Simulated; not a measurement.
# KMnF3 (Pm-3m): the volume at zero pressure, part 3 of 4

Where does the pressure of KMnF3 (Pm-3m) vanish?

DFT PBE+U (U_eff = 3.9 eV on Mn 3d), scalar-relativistic, plane waves, PAW. The steps go on from the part before.

## (5) Next volume, run 4

File input.yaml:

```yaml
crystal:
  lattice:
    - [4.2883983964, 0.0, 0.0]
    - [0.0, 4.2883983964, 0.0]
    - [0.0, 0.0, 4.2883983964]
  atoms:
    - { symbol: K, position: [0.5, 0.5, 0.5] }
    - { symbol: Mn, position: [0.0, 0.0, 0.0], spin: 4.68 }
    - { symbol: F, position: [0.5, 0.0, 0.0] }
    - { symbol: F, position: [0.0, 0.5, 0.0] }
    - { symbol: F, position: [0.0, 0.0, 0.5] }
basis:
  ecutwfc: 300
  ecutrho_ratio: 4
kpoints:
  mp_grid: { grid: [4, 4, 4] }
hamiltonian:
  xc: pbe
  hubbard:
    sites:
      - { species: Mn, l: d, u_eff: 3.9, starting_ns: start.occupation_matrices }
    ns_hold: { iters: 6 }
scf:
  occupations: { method: gaussian, width: 0.05 }
  lower_state_search: "off"
output:
  forces: true
  stress: true
  eigenvalues: true
  populations: true
  hubbard: { sites: [{ species: Mn, l: d }] }
magnetization:
  spin_polarized: true
```

start.occupation_matrices holds the open shells' occupation matrices from the neighbouring geometry.

The run is started by

```console
dft run input.yaml --threads 2 --pin off --max-ram 5120MiB --backend cpu --events-out ev --progress --plain --runs-dir out
```

The log of the run:

```text
Warning: basis.ecutwfc = 300 eV is below the records' recommended 420 eV, and the density's cutoff is lower with it unless basis.ecutrho_ratio is high enough to keep the records' density cutoff: compare with a run at a higher cutoff
Warning: basis.ecutrho_ratio = 4 (ecutrho = 1200 eV) is below the records' recommended 1680 eV
Warning: RAYON_NUM_THREADS=2 ignored (pool sized by the plan → 2); use --threads N
K: projections on atomic orbitals take those of the free atom [Ne] 3s2 3p6 4s1, of charge +0.00 (hamiltonian.pseudopotentials.projection_atoms); the dataset's partial waves leave at most 2.3e-7 of an orbital's norm unspanned inside its sphere
Mn: projections on atomic orbitals take those of the free atom [Ne] 3s2 3p6 3d5 4s2, of charge +0.00 (hamiltonian.pseudopotentials.projection_atoms); the dataset's partial waves leave at most 9.0e-7 of an orbital's norm unspanned inside its sphere
F: projections on atomic orbitals take those of the free atom [He] 2s2 2p5, of charge +0.00 (hamiltonian.pseudopotentials.projection_atoms); the dataset's partial waves leave at most 1.6e-8 of an orbital's norm unspanned inside its sphere
hamiltonian.hubbard.sites[].starting_ns: atoms 1 take their starting occupation matrices from start.occupation_matrices, whose run converged (SHA-256 )
Engine: dft, x86_64-unknown-linux-gnu
Pseudopotentials: kind: paw
Pseudopotential: K, paw, valence charge 9, recommended cutoff 420 eV (normal), K.paw
Pseudopotential: Mn, paw, valence charge 15, recommended cutoff 420 eV (normal), Mn.paw
Pseudopotential: F, paw, valence charge 7, recommended cutoff 420 eV (normal), F.paw
Functional definition: PBE
  parameter kappa = 0.804
  parameter beta = 0.06672455060314922
  exchange = pbe_x(kappa = kappa, mu = beta*pi^2/3)
  correlation = pbe_c(beta = beta)
Crystal: 5 atoms, lattice volume = 78.865 Å³
Basis set: ecut = 300 eV, 925 PW (Γ), exchange–correlation on 50×50×50 points (8 copies of the dense FFT grid, shifted against one another)
Bands: 30, of which v1, the nominal top of the filled ones, is band 23 counted from 1 (22 counted from 0)
Symmetry: 48 space group operations
Space group: Pm-3m (ITA 221), of the structure as read, at distance tolerance 4.3e-5 Å
Magnetic group: BNS 221.92 (UNI 1594), of the structure as read, at distance tolerance 4.3e-5 Å
k-points: 10 of 64
Non-local potential: K, projectors of the file, l = 0: 3, l = 1: 2, l = 2: 2
Non-local potential: Mn, projectors of the file, l = 0: 3, l = 1: 2, l = 2: 3, l = 3: 1
Non-local potential: F, projectors of the file, l = 0: 2, l = 1: 2, l = 2: 1
PAW form: soft (Blöchl's): semilocal exchange-correlation on the pseudo side does not see the compensation charge
PAW one-centre angular grid: K, 110 points (default); XC on 64 Gauss nodes
PAW one-centre angular grid: Mn, 590 points (default); XC on 64 Gauss nodes
PAW one-centre angular grid: F, 110 points (default); XC on 64 Gauss nodes
Initial density: superposition of atomic densities (chi_scale 0.1, normalization cell, long waves kept (reshape's long-wave potential 0.00 eV rms))
Starting moments: Σ|m| = 4.68 μB on 1 of 5 sites
Initial wavefunctions: pseudopotential atomic-orbital guess
Functional: x = pbe(κ = 0.804, μ = 0.2195149727645171), c = pbe(β = 0.06672455060314922)
SCF iter   1: F=—  HF=-7879.621746 eV  |F-HF|=—  |Δ(HF+E_count)|=         —  Δρ=4.33e-1 (↑1.77e-1 ↓4.33e-1)  dr2=2.72e2  dr2_m=1.70e1  M=1.629 μB ∫|m|=1.630 μB  β_m=0.30  ethr=3.10e-3  ⟨swp⟩=6.2  Hψ=2516  notcnv=0
preconditioner: auto → Resta (q_TF=auto, 2.485 Å⁻¹)  ε∞=4.7  [insulator: Δε(μ)=0.048 eV  Ē_g=12.919 eV  σ=0.050 eV  W_gap=0.50  n_scr=18 (ndim 8)  ℏωp=24.7 eV  f_vac=0.025  D(μ)=10.27/eV (n_scr^D=146)  ε∞_Penn≈4.7]
spin=Collinear: Resta preconditioning applied to the charge; magnetization (m = ρ↑ − ρ↓) channel mixes plain (no charge-response kernel on spin).
SCF iter   2: F=—  HF=-7867.898491 eV  |F-HF|=—  |Δ(HF+E_count)|=    1.17e1  Δρ=1.12e-1 (↑8.20e-2 ↓1.12e-1)  dr2=1.89e1  dr2_m=7.02e-1  M=4.855 μB ∫|m|=4.855 μB  β_m=1.00  ethr=3.10e-3  ⟨swp⟩=4.5  Hψ=1849  notcnv=0  defer=30
SCF iter   3: F=—  HF=-7864.219904 eV  |F-HF|=—  |Δ(HF+E_count)|=    3.68e0  Δρ=5.83e-2 (↑3.05e-2 ↓5.83e-2)  dr2=4.11e0  dr2_m=3.20e-1  M=5.000 μB ∫|m|=5.004 μB  β_m=1.00  ethr=3.10e-3  ⟨swp⟩=3.2  Hψ=1388  notcnv=0  defer=43
SCF iter   4: F=—  HF=-7863.225224 eV  |F-HF|=—  |Δ(HF+E_count)|=   9.95e-1  Δρ=2.29e-2 (↑2.29e-2 ↓1.56e-2)  dr2=4.21e-1  dr2_m=1.42e-1  M=5.000 μB ∫|m|=5.003 μB  β_m=0.30  ethr=3.10e-3  ⟨swp⟩=3.1  Hψ=1468  notcnv=0  defer=35
Mixer restart at iter 4: flushing history
spin-set hold released at iteration 4 (site moments contracting): the magnetisation degrees of freedom join the quasi-Newton model from the next iteration; the mixer history was flushed
SCF iter   5: F=—  HF=-7863.406432 eV  |F-HF|=—  |Δ(HF+E_count)|=   1.81e-1  Δρ=1.32e-2 (↑1.32e-2 ↓9.95e-3)  dr2=1.72e-1  dr2_m=6.34e-2  M=5.000 μB ∫|m|=5.003 μB  β_m=0.58  ethr=9.37e-4  ⟨swp⟩=2.1  Hψ=898  notcnv=0  defer=35
SCF iter   6: F=—  HF=-7863.631780 eV  |F-HF|=—  |Δ(HF+E_count)|=   2.25e-1  Δρ=5.02e-3 (↑5.02e-3 ↓3.68e-3)  dr2=3.68e-2  dr2_m=5.10e-3  M=5.000 μB ∫|m|=5.003 μB  β_m=0.59  ethr=3.83e-4  ⟨swp⟩=2.8  Hψ=1246  notcnv=0  defer=35
SCF iter   7: F=—  HF=-7863.628678 eV  |F-HF|=—  |Δ(HF+E_count)|=   3.10e-3  Δρ=1.08e-3 (↑1.08e-3 ↓9.95e-4)  dr2=5.76e-3  dr2_m=3.16e-5  M=5.000 μB ∫|m|=5.003 μB  β_m=0.59  ethr=8.18e-5  ⟨swp⟩=2.6  Hψ=1045  notcnv=0  defer=35
Mixer restart at iter 7: flushing history
SCF iter   8: F=—  HF=-7863.628481 eV  |F-HF|=—  |Δ(HF+E_count)|=         —  Δρ=4.12e-4 (↑4.12e-4 ↓2.62e-4)  dr2=2.18e-4  dr2_m=4.64e-5  M=5.000 μB ∫|m|=5.004 μB  β_m=0.59  ethr=1.28e-5  ⟨swp⟩=2.5  Hψ=1017  notcnv=0  defer=35
SCF iter   9: F=—  HF=-7863.628501 eV  |F-HF|=—  |Δ(HF+E_count)|=   1.96e-5  Δρ=1.57e-4 (↑1.15e-4 ↓1.57e-4)  dr2=8.05e-5  dr2_m=2.41e-6  M=5.000 μB ∫|m|=5.004 μB  β_m=0.71  ethr=4.84e-7  ⟨swp⟩=2.7  Hψ=930  notcnv=0  defer=35
SCF iter  10: F=—  HF=-7863.628515 eV  |F-HF|=—  |Δ(HF+E_count)|=   1.40e-5  Δρ=9.73e-5 (↑9.73e-5 ↓8.04e-5)  dr2=2.63e-5  dr2_m=9.94e-7  M=5.000 μB ∫|m|=5.004 μB  β_m=0.76  ethr=1.79e-7  ⟨swp⟩=2.2  Hψ=845  notcnv=0  defer=34
SCF iter  11: F=—  HF=-7863.628514 eV  |F-HF|=—  |Δ(HF+E_count)|=   8.27e-7  Δρ=2.78e-5 (↑2.65e-5 ↓2.78e-5)  dr2=2.77e-6  dr2_m=3.16e-8  M=5.000 μB ∫|m|=5.004 μB  β_m=0.80  ethr=5.84e-8  ⟨swp⟩=2.5  Hψ=954  notcnv=0  defer=34
SCF iter  12: F=—  HF=-7863.628514 eV  |F-HF|=—  |Δ(HF+E_count)|=   4.92e-7  Δρ=1.69e-5 (↑1.69e-5 ↓1.15e-5)  dr2=3.08e-7  dr2_m=5.04e-8  M=5.000 μB ∫|m|=5.004 μB  β_m=0.76  ethr=6.16e-9  ⟨swp⟩=2.2  Hψ=885  notcnv=0  defer=34
iter 13 met the thresholds in force, and the SCF goes on: an eigenvalue changes by 0.13 meV, over its tolerance of 0.06 meV (output.eigenvalues, Limitations)
SCF iter  13: F=-7863.628513 eV  HF=-7863.628513 eV  |F-HF|=5.26e-9  |Δ(HF+E_count)|=   8.65e-8  Δρ=2.31e-6 (↑2.31e-6 ↓1.71e-6)  dr2=7.28e-9  dr2_m=1.25e-9  M=5.000 μB ∫|m|=5.004 μB  β_m=0.88  ethr=2.22e-10  ⟨swp⟩=8.8  Hψ=2434  notcnv=0
SCF iter  14: F=-7863.628513 eV  HF=-7863.628513 eV  |F-HF|=7.30e-10  |Δ(HF+E_count)|=   7.36e-9  Δρ=4.63e-7 (↑4.63e-7 ↓3.34e-7)  dr2=3.24e-10  dr2_m=1.17e-11  M=5.000 μB ∫|m|=5.004 μB  ethr=1.62e-11  ⟨swp⟩=1.0  Hψ=1540  notcnv=0
SCF 1 converged in 14 iterations: F = -7863.628513 eV  dr2 = 3.24e-10
SCF converged after 14 iterations
an eigenvalue changed by more than its tolerance at an iteration that met the thresholds in force, so the SCF went on 1 time: the last check found none over its tolerance
Magnetization: 5.0000 μB (25.0000 up, 20.0000 down)
Absolute magnetization: 5.0037 μB (∫|ρ↑−ρ↓|, with the PAW one-centre terms)
Spin contamination: 0.0041 ħ² per cell (⟨S²⟩ above its minimum at these occupations)
Per-site moments (μB) at R_I (Å): [(0.0005982789271137958, 1.250846679441132), (4.281762098243697, 0.8844821692575), (0.04807038914315149, 0.8844821692575), (0.04807038914315175, 0.8844821692575), (0.0480703891431515, 0.8844821692575)]
Free energy (F): -7863.628513 eV
Harris-Foulkes:  -7863.628513 eV  (|F-HF|=7.30e-10)
Internal energy: -7863.628513 eV  (E = F + TS)
E sigma→0 (E₀):  -7863.628513 eV
Fermi energy:    6.260163 eV
--- Per-component energies (eV) ---
  E_band       = -565.218304
  E_kinetic    = 1187.518374
  E_local      = -5075.081202  (includes V_loc(G=0)·N_el)
  E_nonlocal   = 477.181026
  E_hartree    = 2006.121582
  E_xc         = -489.310545
  E_vxc        = -618.186461  (∫ρ·V_xc dr)
  E_hubbard    = 0.390867  (on-site DFT+U / exact-exchange correction)
  E_vhub       = -9.331506  (the Hubbard potential's part of the band-sum identity)
  E_paw        = -2690.383231  (= ΣΔE_a)
  E_vpaw       = -539.594342  (= ΣTr[D̂ρ^β])
  E_aug_tail   = 0.032797  (compensation charges beyond the density's cutoff)
  E_ewald      = -3280.098182
  E_smearing   = -0.000000  (= −TS)
  E_closure    = -0.000000  (closes the sum)
  Σ components = -7863.628513   (vs F -7863.628513, Δ=0.00e0)
--- Specified on-site occupations, and those of the state reported ---
  electrons in the specified blocks: 5.1964 specified, 5.1863 found
  site 1 (l=d) ↓: largest change of an orbital's occupation 0.0032; electrons 0.2089 specified, 0.1983 found; spectral distance 0.0052
  site 1 (l=d) ↑: largest change of an orbital's occupation 0.0002; electrons 4.9874 specified, 4.9879 found; spectral distance 0.0003
--- Forces (eV/Å), atoms counted from 1 ---
  atom   1  K      0.00000000    -0.00000000     0.00000000
  atom   2  Mn    -0.00000000     0.00000000    -0.00000000
  atom   3  F     -0.00000000    -0.00000000     0.00000000
  atom   4  F      0.00000000     0.00000000    -0.00000000
  atom   5  F      0.00000000     0.00000000     0.00000000
  max |Σ_I F_I| component: 5.02e-29 eV/Å
--- Stress (GPa, compression-positive) ---
        0.007127       0.000000       0.000000
       -0.000000       0.007127       0.000000
       -0.000000       0.000000       0.007127
  P = ⅓ Tr σ = 0.0071 GPa (0.071 kbar)
--- Band table (eV; the first three rows and the last of 20) ---
  k-point 0 ↑: bands = ["-75.4733", "-44.2215", "-44.2215", "-44.2215", "-24.0303", "-17.7096", "-17.4011", "-17.4011", "-7.4918", "-7.4918", "-7.4918", "0.0642", "0.0642", "0.0642", "1.5430", "1.5430", "1.5430", "1.6188", "1.6188", "1.6188", "1.6648", "1.6648", "1.6648", "2.1562", "2.1562", "7.6437", "11.9011", "11.9011", "13.6570", "14.0460"]
  k-point 1 ↑: bands = ["-75.4733", "-44.2228", "-44.2216", "-44.2216", "-24.0264", "-17.6599", "-17.4031", "-17.4024", "-7.5017", "-7.4833", "-7.4833", "-0.6782", "0.0925", "0.0925", "0.8321", "0.8321", "1.1706", "1.4937", "1.5497", "1.6317", "1.6317", "2.1550", "2.3617", "2.3617", "3.1293", "8.5893", "12.0280", "12.2623", "13.7787", "13.9338"]
  k-point 2 ↑: bands = ["-75.4734", "-44.2227", "-44.2208", "-44.2208", "-24.0224", "-17.6213", "-17.3970", "-17.3934", "-7.5103", "-7.4743", "-7.4743", "-1.2372", "0.2132", "0.2132", "0.4596", "0.4596", "0.9543", "1.4409", "1.5548", "1.6054", "1.6054", "2.1604", "2.7156", "2.7156", "3.6191", "10.4076", "10.8705", "12.6677", "13.8535", "13.8535"]
  k-point 9 ↓: bands = ["-70.3243", "-39.1775", "-39.1775", "-39.1775", "-24.0110", "-17.3012", "-17.3012", "-17.3012", "-7.5730", "-7.5730", "-7.5730", "-0.9854", "0.6846", "0.6846", "0.7394", "0.7394", "0.7394", "2.1322", "2.1322", "2.1322", "10.3960", "10.3960", "10.3960", "11.4866", "11.4866", "11.9523", "11.9523", "11.9523", "14.3483", "15.1549"]
Occupation matrices written to <dir>
--- Löwdin populations: 5 sites ---
  site symbol       q [e]    m [muB]
     0      K      8.1726     0.0021
     1     Mn     13.5404     4.8041
     2      F      7.7170     0.0574
     3      F      7.7170     0.0574
     4      F      7.7170     0.0574
  spilling = 0.003021 (of n_electrons = 45.000000)
--- Occupation matrices: 1 shell (run DFT+U table (all-electron-ortho-atomic); ε = 2.02e-4) ---
  Mn1 d_3D: site group Oh (m-3m)
  Mn1 d_3D up     Tr n = 4.9879  λ = 0.995 0.995 0.999 0.999 0.999  [2× z2 0.50 (Eg 1.00) Eg(1.00) | 3× xz 0.33 (T2g 1.00) T2g(1.00)]
  Mn1 d_3D dn     Tr n = 0.1983  λ = 0.023 0.023 0.023 0.064 0.064  [3× xz 0.33 (T2g 1.00) T2g(1.00) | 2× z2 0.50 (Eg 1.00) Eg(1.00)]
  specified occupation → Mn1 d_3D up: matrix, ‖Δ‖_F = 0.0003, Tr Δ = -0.0005, displaced = 0.0003, d_λ = 0.0003; orbital distance = 0.0000
  specified occupation → Mn1 d_3D dn: matrix, ‖Δ‖_F = 0.0052, Tr Δ = +0.0106, displaced = 0.0053, d_λ = 0.0052; orbital distance = 0.0000
  Tr n, λ and their labels are of the run-group-symmetrised matrices; stabiliser: 48 of 96 elements of G0×{1,Θ} (closed), max defect 2.3e-15 at τ = 4.3e-5
```

Wall time 3.2 s (2 threads of AMD EPYC 7R43 (Zen 3), shared host); peak memory 0.38 GiB.

Result: volume 15.773 Å³/atom, pressure 0.01 GPa, gap on the mesh 2.77 eV, moments in the atoms' spheres Mn 4.28 μB.

(Continued in part 4 of 4.)
